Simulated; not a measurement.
# In3GaN4: Zn on a In site, part 3 of 4

Aim: put Zn on a In site into a supercell of In3GaN4 (P3m1 host), relax it, and see where its spin, its levels and any extra charge sit.

DFT PBE, scalar-relativistic, plane waves, PAW.

### 4 The neutral defect

File input.yaml:

```yaml
crystal:
  lattice:
    - [6.98576, 0.0, 0.0]
    - [-3.49288, 6.049846, 0.0]
    - [0.0, 0.0, 11.354861]
  atoms:
    - { symbol: Zn, position: [-0.0001113561, -0.0009641298, 0.7489896729], spin: 0.2 }
    - { symbol: In, position: [0.0008680008, 0.4995410174, 0.7501324582] }
    - { symbol: In, position: [0.4993988512, -0.0019135525, 0.7501268344] }
    - { symbol: In, position: [0.4993799622, 0.4995572779, 0.7501302341] }
    - { symbol: In, position: [0.1654296091, 0.3301569248, 0.0049942738] }
    - { symbol: In, position: [0.165444878, 0.83356933, 0.0049930379] }
    - { symbol: In, position: [0.6665613612, 0.3324331043, 0.0098111623] }
    - { symbol: In, position: [0.6688367669, 0.8335782434, 0.0049849598] }
    - { symbol: In, position: [0.1643528861, 0.327966471, 0.4930988443] }
    - { symbol: In, position: [0.1643684648, 0.8346481171, 0.493088646] }
    - { symbol: In, position: [0.6665744877, 0.3324175859, 0.4899577487] }
    - { symbol: In, position: [0.6710433836, 0.8346524717, 0.4930788538] }
    - { symbol: Ga, position: [-9.15978e-05, -0.0009174527, 0.2470332495] }
    - { symbol: Ga, position: [0.0013320183, 0.499800908, 0.2465812457] }
    - { symbol: Ga, position: [0.4991986195, -0.0023305735, 0.2465797068] }
    - { symbol: Ga, position: [0.4991925675, 0.4998070855, 0.2465785233] }
    - { symbol: "N", position: [-0.0001033181, -0.0009071716, 0.0755017521] }
    - { symbol: "N", position: [0.0019044102, 0.5001024629, 0.0740141103] }
    - { symbol: "N", position: [0.4989075302, -0.0028962768, 0.0740242856] }
    - { symbol: "N", position: [0.4988992181, 0.5001132955, 0.0740130853] }
    - { symbol: "N", position: [-8.64571e-05, -0.000917432, 0.5669181999], spin: 0.2 }
    - { symbol: "N", position: [-0.0004130957, 0.4989308402, 0.5582870854] }
    - { symbol: "N", position: [0.5000826313, -0.0005914103, 0.5582759492] }
    - { symbol: "N", position: [0.5000751638, 0.49893597, 0.5582808917] }
    - { symbol: "N", position: [0.1663070171, 0.331886725, 0.2977506479] }
    - { symbol: "N", position: [0.1663158176, 0.8326822221, 0.297741239] }
    - { symbol: "N", position: [0.6665714332, 0.3324256037, 0.2956618016] }
    - { symbol: "N", position: [0.6671045912, 0.8326873428, 0.2977292741] }
    - { symbol: "N", position: [0.1604722246, 0.3202529697, 0.8135664595], spin: 0.07 }
    - { symbol: "N", position: [0.1604937232, 0.8384616144, 0.8135695529], spin: 0.07 }
    - { symbol: "N", position: [0.6665518087, 0.3324201159, 0.8176825508] }
    - { symbol: "N", position: [0.6786758272, 0.8384651163, 0.8135573451], spin: 0.07 }
magnetization:
  spin_polarized: true
basis:
  ecutwfc: 420
  fft_grid_basis: typed
kpoints:
  mp_grid: { grid: [3, 3, 1] }
hamiltonian:
  xc: pbe
  pseudopotentials: { kind: paw }
scf:
  occupations: { method: gaussian, width: 0.05 }
output:
  forces: true
  stress: false
  eigenvalues: true
  bader: true
  write_density: true
  volumetric_format: npy
  populations: true
```

On the command line:

```
$ dft run input.yaml --threads 4 --pin off --max-ram 10240MiB --backend cpu --events-out ev --progress --plain --runs-dir out
```

Output:

```text
Warning: RAYON_NUM_THREADS=4 ignored (pool sized by the plan → 4); use --threads N
Engine: dft, aarch64-unknown-linux-gnu
Pseudopotentials: kind: paw
Pseudopotential: Zn, paw, valence charge 12, recommended cutoff 420 eV (normal), Zn.paw
Pseudopotential: In, paw, valence charge 13, recommended cutoff 420 eV (normal), In.paw
Pseudopotential: Ga, paw, valence charge 13, recommended cutoff 420 eV (normal), Ga.paw
Pseudopotential: N, paw, valence charge 5, recommended cutoff 420 eV (normal), N.paw
Functional definition: PBE
  parameter kappa = 0.804
  parameter beta = 0.06672455060314922
  exchange = pbe_x(kappa = kappa, mu = beta*pi^2/3)
  correlation = pbe_c(beta = beta)
Crystal: 32 atoms, lattice volume = 479.888 Å³
Basis set: ecut = 420 eV, 9415 PW (Γ), exchange–correlation on 96×96×160 points (8 copies of the dense FFT grid, shifted against one another)
Bands: 176, of which v1, the nominal top of the filled ones, is band 144 counted from 1 (143 counted from 0)
Symmetry: 1 space group operations
Space group: P1 (ITA 1), of the structure as read, at distance tolerance 7.8e-5 Å
Magnetic group: BNS 1.1 (UNI 1), of the structure as read, at distance tolerance 7.8e-5 Å
k-points: 5 of 9 (time reversal used)
Non-local potential: Zn, projectors of the file, l = 0: 2, l = 1: 2, l = 2: 3, l = 3: 1
Non-local potential: In, projectors of the file, l = 0: 2, l = 1: 2, l = 2: 2, l = 3: 2
Non-local potential: Ga, projectors of the file, l = 0: 2, l = 1: 2, l = 2: 3, l = 3: 1
Non-local potential: N, projectors of the file, l = 0: 2, l = 1: 2, l = 2: 1
PAW form: soft (Blöchl's): semilocal exchange-correlation on the pseudo side does not see the compensation charge
PAW one-centre angular grid: Zn, 590 points (default); XC on 64 Gauss nodes
PAW one-centre angular grid: In, 590 points (default); XC on 64 Gauss nodes
PAW one-centre angular grid: Ga, 590 points (default); XC on 64 Gauss nodes
PAW one-centre angular grid: N, 110 points (default); XC on 64 Gauss nodes
Initial density: superposition of atomic densities (chi_scale 0.1, normalization cell, long waves kept (reshape's long-wave potential 0.38 eV rms))
Starting moments: Σ|m| = 0.61 μB on 5 of 32 sites
Initial wavefunctions: pseudopotential atomic-orbital guess
Functional: x = pbe(κ = 0.804, μ = 0.2195149727645171), c = pbe(β = 0.06672455060314922)
SCF iter   1: F=—  HF=-86177.417050 eV  |F-HF|=—  |Δ(HF+E_count)|=         —  Δρ=3.88e-2 (↑3.68e-2 ↓3.88e-2)  dr2=3.68e1  dr2_m=8.94e-2  M=0.154 μB ∫|m|=0.238 μB  β_m=0.30  ethr=3.10e-3  ⟨swp⟩=6.0  Hψ=6315  notcnv=0  defer=1
preconditioner: auto → Kerker (q_TF=auto, 2.504 Å⁻¹)  [metal: Δε(μ)=0.017 eV  Ē_g=14.847 eV  σ=0.050 eV  W_gap=0.19  n_scr=134 (ndim 8)  ℏωp=28.7 eV  f_vac=0.000  D(μ)=15.69/eV (n_scr^D=110)]
spin=Collinear: Kerker preconditioning applied to the charge; magnetization (m = ρ↑ − ρ↓) channel mixes plain (no charge-response kernel on spin).
SCF iter   2: F=—  HF=-86172.119492 eV  |F-HF|=—  |Δ(HF+E_count)|=    5.30e0  Δρ=2.35e-2 (↑2.28e-2 ↓2.35e-2)  dr2=1.30e1  dr2_m=4.05e-2  M=0.221 μB ∫|m|=0.281 μB  β_m=0.30  ethr=3.10e-3  ⟨swp⟩=2.0  Hψ=2389  notcnv=0  defer=264
SCF iter   3: F=—  HF=-86169.717158 eV  |F-HF|=—  |Δ(HF+E_count)|=    2.40e0  Δρ=1.21e-2 (↑1.21e-2 ↓1.20e-2)  dr2=2.71e0  dr2_m=2.04e-2  M=0.234 μB ∫|m|=0.286 μB  β_m=0.30  ethr=3.10e-3  ⟨swp⟩=2.0  Hψ=2180  notcnv=0  defer=264
SCF iter   4: F=—  HF=-86169.422558 eV  |F-HF|=—  |Δ(HF+E_count)|=   2.95e-1  Δρ=6.46e-3 (↑6.46e-3 ↓6.41e-3)  dr2=1.16e0  dr2_m=1.05e-2  M=0.241 μB ∫|m|=0.287 μB  β_m=0.30  ethr=9.43e-4  ⟨swp⟩=2.2  Hψ=2106  notcnv=0  defer=258
SCF iter   5: F=—  HF=-86169.360688 eV  |F-HF|=—  |Δ(HF+E_count)|=   6.19e-2  Δρ=3.16e-3 (↑3.16e-3 ↓2.93e-3)  dr2=3.46e-1  dr2_m=4.93e-3  M=0.261 μB ∫|m|=0.303 μB  β_m=0.30  ethr=4.04e-4  ⟨swp⟩=2.8  Hψ=2020  notcnv=0  defer=258
SCF iter   6: F=—  HF=-86169.375030 eV  |F-HF|=—  |Δ(HF+E_count)|=   1.43e-2  Δρ=1.44e-3 (↑1.44e-3 ↓1.35e-3)  dr2=1.15e-1  dr2_m=2.52e-3  M=0.274 μB ∫|m|=0.315 μB  β_m=0.30  ethr=1.20e-4  ⟨swp⟩=2.0  Hψ=1992  notcnv=0  defer=258
SCF iter   7: F=—  HF=-86169.367511 eV  |F-HF|=—  |Δ(HF+E_count)|=   7.52e-3  Δρ=1.09e-3 (↑1.05e-3 ↓1.09e-3)  dr2=5.28e-2  dr2_m=1.36e-3  M=0.286 μB ∫|m|=0.326 μB  β_m=0.30  ethr=4.01e-5  ⟨swp⟩=1.2  Hψ=1606  notcnv=0  defer=260
SCF iter   8: F=—  HF=-86169.365971 eV  |F-HF|=—  |Δ(HF+E_count)|=   1.54e-3  Δρ=7.83e-4 (↑7.10e-4 ↓7.83e-4)  dr2=2.62e-2  dr2_m=7.98e-4  M=0.297 μB ∫|m|=0.338 μB  β_m=0.30  ethr=1.84e-5  ⟨swp⟩=1.0  Hψ=1500  notcnv=0  defer=260
SCF iter   9: F=—  HF=-86169.364838 eV  |F-HF|=—  |Δ(HF+E_count)|=   1.13e-3  Δρ=4.60e-4 (↑4.56e-4 ↓4.60e-4)  dr2=5.21e-3  dr2_m=5.19e-4  M=0.311 μB ∫|m|=0.352 μB  β_m=0.30  ethr=9.13e-6  ⟨swp⟩=2.0  Hψ=1917  notcnv=0  defer=260
SCF iter  10: F=—  HF=-86169.364755 eV  |F-HF|=—  |Δ(HF+E_count)|=   8.39e-5  Δρ=4.09e-4 (↑3.75e-4 ↓4.09e-4)  dr2=1.91e-3  dr2_m=3.86e-4  M=0.326 μB ∫|m|=0.367 μB  β_m=0.30  ethr=1.81e-6  ⟨swp⟩=1.0  Hψ=1500  notcnv=0  defer=260
[... 5 lines left out ...]
spin-set hold released at iteration 14 (site moments contracting): the magnetisation degrees of freedom join the quasi-Newton model from the next iteration; the mixer history was flushed
[... 3 lines left out ...]
SCF iter  18: F=—  HF=-86169.367439 eV  |F-HF|=—  |Δ(HF+E_count)|=   1.93e-4  Δρ=8.92e-5 (↑8.18e-5 ↓8.92e-5)  dr2=2.71e-5  dr2_m=3.15e-5  M=0.484 μB ∫|m|=0.551 μB  β_m=0.61  ethr=2.11e-9  ⟨swp⟩=3.0  Hψ=4256  notcnv=0  defer=260
SCF iter  19: F=—  HF=-86169.367210 eV  |F-HF|=—  |Δ(HF+E_count)|=   2.29e-4  Δρ=2.94e-5 (↑2.94e-5 ↓1.65e-5)  dr2=4.34e-5  dr2_m=1.56e-6  M=0.510 μB ∫|m|=0.587 μB  β_m=0.68  ethr=2.11e-9  ⟨swp⟩=3.1  Hψ=4239  notcnv=0  defer=260
SCF iter  20: F=—  HF=-86169.367208 eV  |F-HF|=—  |Δ(HF+E_count)|=   2.41e-6  Δρ=3.70e-5 (↑3.70e-5 ↓2.03e-5)  dr2=9.45e-6  dr2_m=2.27e-6  M=0.499 μB ∫|m|=0.572 μB  β_m=0.60  ethr=2.11e-9  ⟨swp⟩=2.7  Hψ=2952  notcnv=0  defer=260
SCF iter  21: F=—  HF=-86169.367201 eV  |F-HF|=—  |Δ(HF+E_count)|=   6.87e-6  Δρ=3.91e-5 (↑3.91e-5 ↓3.51e-5)  dr2=2.82e-6  dr2_m=5.92e-6  M=0.495 μB ∫|m|=0.568 μB  β_m=0.75  ethr=2.11e-9  ⟨swp⟩=2.0  Hψ=2832  notcnv=0  defer=260
SCF iter  22: F=—  HF=-86169.367208 eV  |F-HF|=—  |Δ(HF+E_count)|=   6.78e-6  Δρ=1.14e-5 (↑1.14e-5 ↓9.79e-6)  dr2=1.51e-6  dr2_m=4.59e-7  M=0.507 μB ∫|m|=0.584 μB  β_m=0.80  ethr=9.82e-10  ⟨swp⟩=3.1  Hψ=3361  notcnv=0  defer=260
SCF iter  23: F=—  HF=-86169.367209 eV  |F-HF|=—  |Δ(HF+E_count)|=   5.72e-7  Δρ=3.36e-6 (↑3.36e-6 ↓3.14e-6)  dr2=2.57e-7  dr2_m=2.93e-8  M=0.504 μB ∫|m|=0.579 μB  β_m=0.90  ethr=5.25e-10  ⟨swp⟩=2.1  Hψ=2852  notcnv=0  defer=260
SCF iter  24: F=—  HF=-86169.367209 eV  |F-HF|=—  |Δ(HF+E_count)|=   2.36e-9  Δρ=3.13e-6 (↑2.29e-6 ↓3.13e-6)  dr2=9.11e-8  dr2_m=1.92e-8  M=0.504 μB ∫|m|=0.579 μB  β_m=0.81  ethr=3.48e-11  ⟨swp⟩=10.6  Hψ=9331  notcnv=0
SCF iter  25: F=—  HF=-86169.367209 eV  |F-HF|=—  |Δ(HF+E_count)|=   1.36e-8  Δρ=2.45e-6 (↑2.45e-6 ↓1.74e-6)  dr2=2.43e-8  dr2_m=1.78e-8  M=0.505 μB ∫|m|=0.581 μB  β_m=0.85  ethr=3.17e-11  ⟨swp⟩=4.0  Hψ=5060  notcnv=0
SCF iter  26: F=—  HF=-86169.367209 eV  |F-HF|=—  |Δ(HF+E_count)|=   2.45e-8  Δρ=6.38e-7 (↑4.21e-7 ↓6.38e-7)  dr2=6.89e-9  dr2_m=5.54e-10  M=0.504 μB ∫|m|=0.580 μB  β_m=0.83  ethr=8.48e-12  ⟨swp⟩=3.0  Hψ=4553  notcnv=0
SCF iter  27: F=-86169.367209 eV  HF=-86169.367209 eV  |F-HF|=1.59e-9  |Δ(HF+E_count)|=  1.60e-10  Δρ=2.82e-7 (↑2.82e-7 ↓2.63e-7)  dr2=2.34e-9  dr2_m=4.40e-11  M=0.504 μB ∫|m|=0.580 μB  ethr=2.40e-12  ⟨swp⟩=3.0  Hψ=3511  notcnv=0
SCF 1 converged in 27 iterations: F = -86169.367209 eV  dr2 = 2.34e-9
SCF converged after 27 iterations
Magnetization: 0.5040 μB (143.7520 up, 143.2480 down)
Absolute magnetization: 0.5811 μB (∫|ρ↑−ρ↓|, with the PAW one-centre terms)
Spin contamination: 0.0088 ħ² per cell (⟨S²⟩ above its minimum at these occupations)
Per-site moments (μB) at R_I (Å): [(0.021332879846119337, 0.8528009685160939), (0.0023393075793511292, 0.8922859603455962), (0.002338018188050486, 0.8923361107636141), (0.0023391267149148725, 0.8922728871401979), (0.000974885841117414, 0.8897501726362393), (0.0009746898704473391, 0.8897698932930536), (0.0005583192967016557, 0.8892432134056638), (0.0009744825549590044, 0.8897566421682462), (0.001302124032428768, 0.890607230545149), (0.0013017405199695828, 0.8906383210361903), (0.0006034576579658061, 0.8905229706592857), (0.0013014530159312816, 0.8906119442845253), (0.0001300726507664815, 0.8034329797945627), (7.58256284572226e-5, 0.808285045614402), (7.593802161979108e-5, 0.808230147599876), (7.584276267901414e-5, 0.8082772168700013), (0.01669941996808832, 0.8034329797945627), (0.01225695373758172, 0.808285045614402), (0.012249469230376155, 0.808230147599876), (0.012255283458788895, 0.8082772168700013), (0.036376626495845846, 0.8528009685160939), (0.01761662978102141, 0.8905496439751883), (0.017605941333833062, 0.8905229706592857), (0.017612325498764805, 0.8905515417021108), (0.005916514517603072, 0.8638388406236291), (0.005915110439027159, 0.8638352340444416), (0.0030988286089093974, 0.8664597096339915), (0.005914092777184572, 0.8638103984092268), (0.07440496256344296, 0.8567834662881754), (0.07437855554176037, 0.8567003706431405), (0.028301868962798685, 0.8922728871401979), (0.07437874053351475, 0.8567583643796205)]
Free energy (F): -86169.367209 eV
Harris-Foulkes:  -86169.367209 eV  (|F-HF|=1.59e-9)
Internal energy: -86169.353813 eV  (E = F + TS)
E sigma→0 (E₀):  -86169.360511 eV
Entropy (-TS):   -0.013395 eV (-0.419 meV/atom)
Fermi energy:    8.713171 eV
--- Per-component energies (eV) ---
  E_band       = -199.738936
  E_kinetic    = 5323.236540
  E_local      = -24510.297129  (includes V_loc(G=0)·N_el)
  E_nonlocal   = 7121.269851
  E_hartree    = 10098.370651
  E_xc         = -3718.111913
  E_vxc        = -2568.553069  (∫ρ·V_xc dr)
  E_paw        = -57571.299312  (= ΣΔE_a)
  E_vpaw       = -5762.136199  (= ΣTr[D̂ρ^β])
  E_aug_tail   = 0.000895  (compensation charges beyond the density's cutoff)
  E_ewald      = -22912.523396
  E_smearing   = -0.013395  (= −TS)
  E_closure    = -0.000000  (closes the sum)
  Σ components = -86169.367209   (vs F -86169.367209, Δ=0.00e0)
--- Forces (eV/Å), atoms counted from 1 ---
  atom   1  Zn    -0.00054902     0.00069000    -0.01046836
  atom   2  In    -0.00589698    -0.00190924    -0.00212188
  atom   3  In    -0.00030606     0.00688433    -0.00225339
  atom   4  In     0.00547681    -0.00287065    -0.00253515
  atom   5  In    -0.00004477     0.00230886    -0.00250167
  atom   6  In     0.00146950    -0.00130546    -0.00215217
  atom   7  In     0.00015704     0.00049260     0.01064951
  atom   8  In    -0.00152974    -0.00161624    -0.00222081
  atom   9  In    -0.00036558     0.00034609     0.00160996
  atom  10  In    -0.00082284    -0.00034911     0.00212458
  atom  11  In    -0.00003170     0.00075619    -0.01401600
  atom  12  In    -0.00017105    -0.00048635     0.00239947
  atom  13  Ga    -0.00009239     0.00037085     0.02140217
  atom  14  Ga     0.00028883    -0.00006710     0.02051299
  atom  15  Ga    -0.00004085    -0.00019418     0.02130520
  atom  16  Ga    -0.00032468    -0.00014517     0.02066356
  atom  17  N      0.00052367    -0.00008308    -0.00290377
  atom  18  N     -0.01329684    -0.00810764     0.01504352
  atom  19  N     -0.00017261     0.01528071     0.01332632
  atom  20  N      0.01358887    -0.00826487     0.01478581
  atom  21  N      0.00035601    -0.00031029     0.00988999
  atom  22  N     -0.00128463    -0.00124686    -0.00969213
  atom  23  N     -0.00007463     0.00172883    -0.00870855
  atom  24  N      0.00164506    -0.00111346    -0.00918423
  atom  25  N     -0.00008802     0.02971244    -0.01394610
  atom  26  N      0.02523249    -0.01459776    -0.01322224
  atom  27  N      0.00013337     0.00005183    -0.01659533
  atom  28  N     -0.02553145    -0.01469956    -0.01214740
  atom  29  N      0.00064237    -0.01127621    -0.00887648
  atom  30  N     -0.00938157     0.00537681    -0.00950898
  atom  31  N      0.00033832    -0.00125213    -0.00228374
  atom  32  N      0.01015309     0.00589579    -0.00835885
  max |Σ_I F_I| component: 1.58e-5 eV/Å
--- Band table (eV; the first three rows and the last of 10) ---
  k-point 0 ↑: bands = ["-6.1753", "-6.1569", "-6.1566", "-6.0871", "-6.0243", "-6.0241", "-6.0114", "-5.9571", "-5.8393", "-5.7627", "-5.7558", "-5.7557", "-5.7271", "-5.6781", "-5.6780", "-5.6321", "-4.9717", "-4.9717", "-4.9214", "-4.9151", "-4.9151", "-4.9081", "-4.9017", "-4.9017", "-4.8598", "-4.8598", "-4.8569", "-4.8569", "-4.8489", "-4.8354", "-4.8242", "-4.8242", "-4.7380", "-4.5753", "-4.5753", "-4.5598", "-4.5598", "-4.5472", "-4.5445", "-4.5445", "-4.5109", "-4.5109", "-4.4839", "-4.4444", "-4.4395", "-4.4395", "-4.4318", "-4.4318", "-4.4195", "-4.3976", "-4.3976", "-4.3841", "-4.3840", "-4.3750", "-4.3703", "-4.3561", "-4.3561", "-4.2802", "-4.2796", "-4.2791", "-4.2790", "-4.2633", "-4.2633", "-4.2436", "-4.2436", "-4.2345", "-4.2345", "-4.1987", "-4.1986", "-4.1804", "-4.1803", "-4.1739", "-4.1739", "-4.1724", "-4.1618", "-4.1403", "-4.0717", "-3.9205", "-3.1494", "-3.1394", "-3.1393", "-2.8164", "-2.7532", "-2.7531", "-2.5869", "-2.5354", "-2.5353", "-2.4308", "-2.3000", "-2.2999", "-2.2792", "2.8571", "2.8824", "2.8826", "2.8915", "3.1895", "3.1896", "3.3477", "3.3738", "3.3740", "3.5076", "3.6546", "3.6547", "3.7187", "3.8275", "3.8276", "4.4190", "4.4191", "4.4954", "5.1623", "5.3449", "5.3450", "5.3592", "5.5438", "6.3571", "6.3572", "6.3573", "6.8629", "6.9082", "6.9084", "7.0841", "7.0842", "7.1233", "7.1874", "7.1874", "7.2350", "7.2752", "7.2753", "7.2932", "7.3665", "7.3677", "7.3679", "7.6461", "7.6462", "7.9454", "8.0093", "8.0093", "8.3337", "8.3338", "8.3886", "8.3887", "8.6838", "8.7501", "8.8466", "8.8466", "11.0385", "11.4079", "11.8159", "11.9863", "12.0691", "12.0691", "12.3039", "12.3039", "12.5138", "12.7019", "12.7021", "12.8013", "13.2751", "13.3911", "13.3912", "13.9356", "13.9360", "13.9527", "14.9954", "14.9957", "15.0213", "15.2967", "15.2970", "15.4529", "15.6829", "15.9051", "15.9880", "15.9883", "16.3390", "16.6797", "16.6839"]
[... 3 lines left out ...]
--- Löwdin populations: 32 sites ---
  site symbol       q [e]    m [muB]
     0     Zn     10.5458     0.0124
     1     In     12.1415    -0.0066
     2     In     12.1416    -0.0066
     3     In     12.1415    -0.0066
     4     In     12.1039    -0.0042
     5     In     12.1039    -0.0042
     6     In     12.0904    -0.0022
     7     In     12.1039    -0.0042
     8     In     12.1331    -0.0018
     9     In     12.1331    -0.0018
    10     In     12.1221    -0.0020
    11     In     12.1331    -0.0018
    12     Ga     12.2898    -0.0014
    13     Ga     12.2901    -0.0012
    14     Ga     12.2900    -0.0012
    15     Ga     12.2900    -0.0012
    16      N      5.8106     0.0228
    17      N      5.8104     0.0166
    18      N      5.8104     0.0166
    19      N      5.8104     0.0166
    20      N      5.9558     0.0451
    21      N      5.8378     0.0218
    22      N      5.8378     0.0218
    23      N      5.8378     0.0218
    24      N      5.7207     0.0076
    25      N      5.7207     0.0076
    26      N      5.7223     0.0040
    27      N      5.7207     0.0076
    28      N      5.9273     0.0974
    29      N      5.9273     0.0974
    30      N      5.8331     0.0349
    31      N      5.9273     0.0974
  spilling = 0.002564 (of n_electrons = 287.000000)
--- Bader charges: 32 sites ---
  site symbol  charge [e]  shift [e]    m [muB]
     0     Zn      1.0583     0.0079     0.0201
     1     In      1.4413     0.0010    -0.0002
     2     In      1.4413     0.0010    -0.0002
     3     In      1.4413     0.0010    -0.0002
     4     In      1.4611     0.0013    -0.0010
     5     In      1.4611     0.0013    -0.0010
     6     In      1.4677     0.0013    -0.0005
     7     In      1.4611     0.0013    -0.0010
     8     In      1.4282     0.0010     0.0007
     9     In      1.4282     0.0010     0.0007
    10     In      1.4315     0.0011    -0.0003
    11     In      1.4282     0.0010     0.0007
    12     Ga      1.4888     0.0074    -0.0003
    13     Ga      1.4858     0.0072    -0.0003
    14     Ga      1.4859     0.0072    -0.0003
    15     Ga      1.4858     0.0072    -0.0003
    16      N     -1.4567     0.0041     0.0205
    17      N     -1.4609     0.0039     0.0150
    18      N     -1.4609     0.0039     0.0150
    19      N     -1.4609     0.0039     0.0150
    20      N     -1.3960     0.0031     0.0427
    21      N     -1.4329     0.0012     0.0198
    22      N     -1.4329     0.0012     0.0197
    23      N     -1.4329     0.0012     0.0198
    24      N     -1.4585     0.0043     0.0068
    25      N     -1.4585     0.0043     0.0068
    26      N     -1.4612     0.0044     0.0036
    27      N     -1.4585     0.0043     0.0068
    28      N     -1.3676     0.0027     0.0881
    29      N     -1.3676     0.0027     0.0881
    30      N     -1.4218     0.0012     0.0317
    31      N     -1.3676     0.0027     0.0880
  estimated error of the sums over rays = 4.4e-4 e
```

Run time: 3.4 min. Hardware: 4 threads of Arm Neoverse V1, shared host; peak memory 2.2 GiB.

Density of the defect cell less that of the perfect one in a lattice plane of the grid's cell (edges 6.99 and 11.35 Å, at 0.997 of the third edge), which holds Zn and In and Ga and N.

Values in e/Å³, 12 rows by 8 columns:
```
-0.01  0.00  0.01  0.00  0.00  0.00  0.01  0.00
-0.28 -0.01  0.00  0.00  0.02  0.00  0.01 -0.01
28.53 -0.29  0.02 -0.01  0.01  0.01  0.02 -0.33
-0.17  0.00 -0.01  0.00 -0.02  0.00 -0.01 -0.01
 0.31  0.04  0.00  0.00  0.02  0.00  0.00  0.03
-0.38 -0.04  0.03 -0.01 -0.01  0.00  0.03 -0.04
-0.01  0.00 -0.01  0.00  0.00  0.00 -0.01  0.00
 0.01  0.00  0.00  0.00 -0.01  0.00  0.00  0.00
 0.17  0.01 -0.01 -0.01  0.03  0.00 -0.01 -0.01
 0.01  0.00  0.00  0.00 -0.01  0.00  0.00  0.00
 0.01  0.00 -0.01 -0.01 -0.01 -0.01 -0.01 -0.01
-0.02  0.00  0.01  0.00  0.02  0.00  0.01  0.00
```
Columns run along the first of these edges and rows up along the second, over one cell in 8 and 12 even steps from the bottom left corner. Atoms in the plane (fractional): Zn at (1.00, 0.75), In at (0.50, 0.75), Ga at (1.00, 0.25), Ga at (0.50, 0.25), N at (1.00, 0.08), N at (0.50, 0.07), N at (1.00, 0.57), N at (0.50, 0.56).

[end of part 3 of 4]
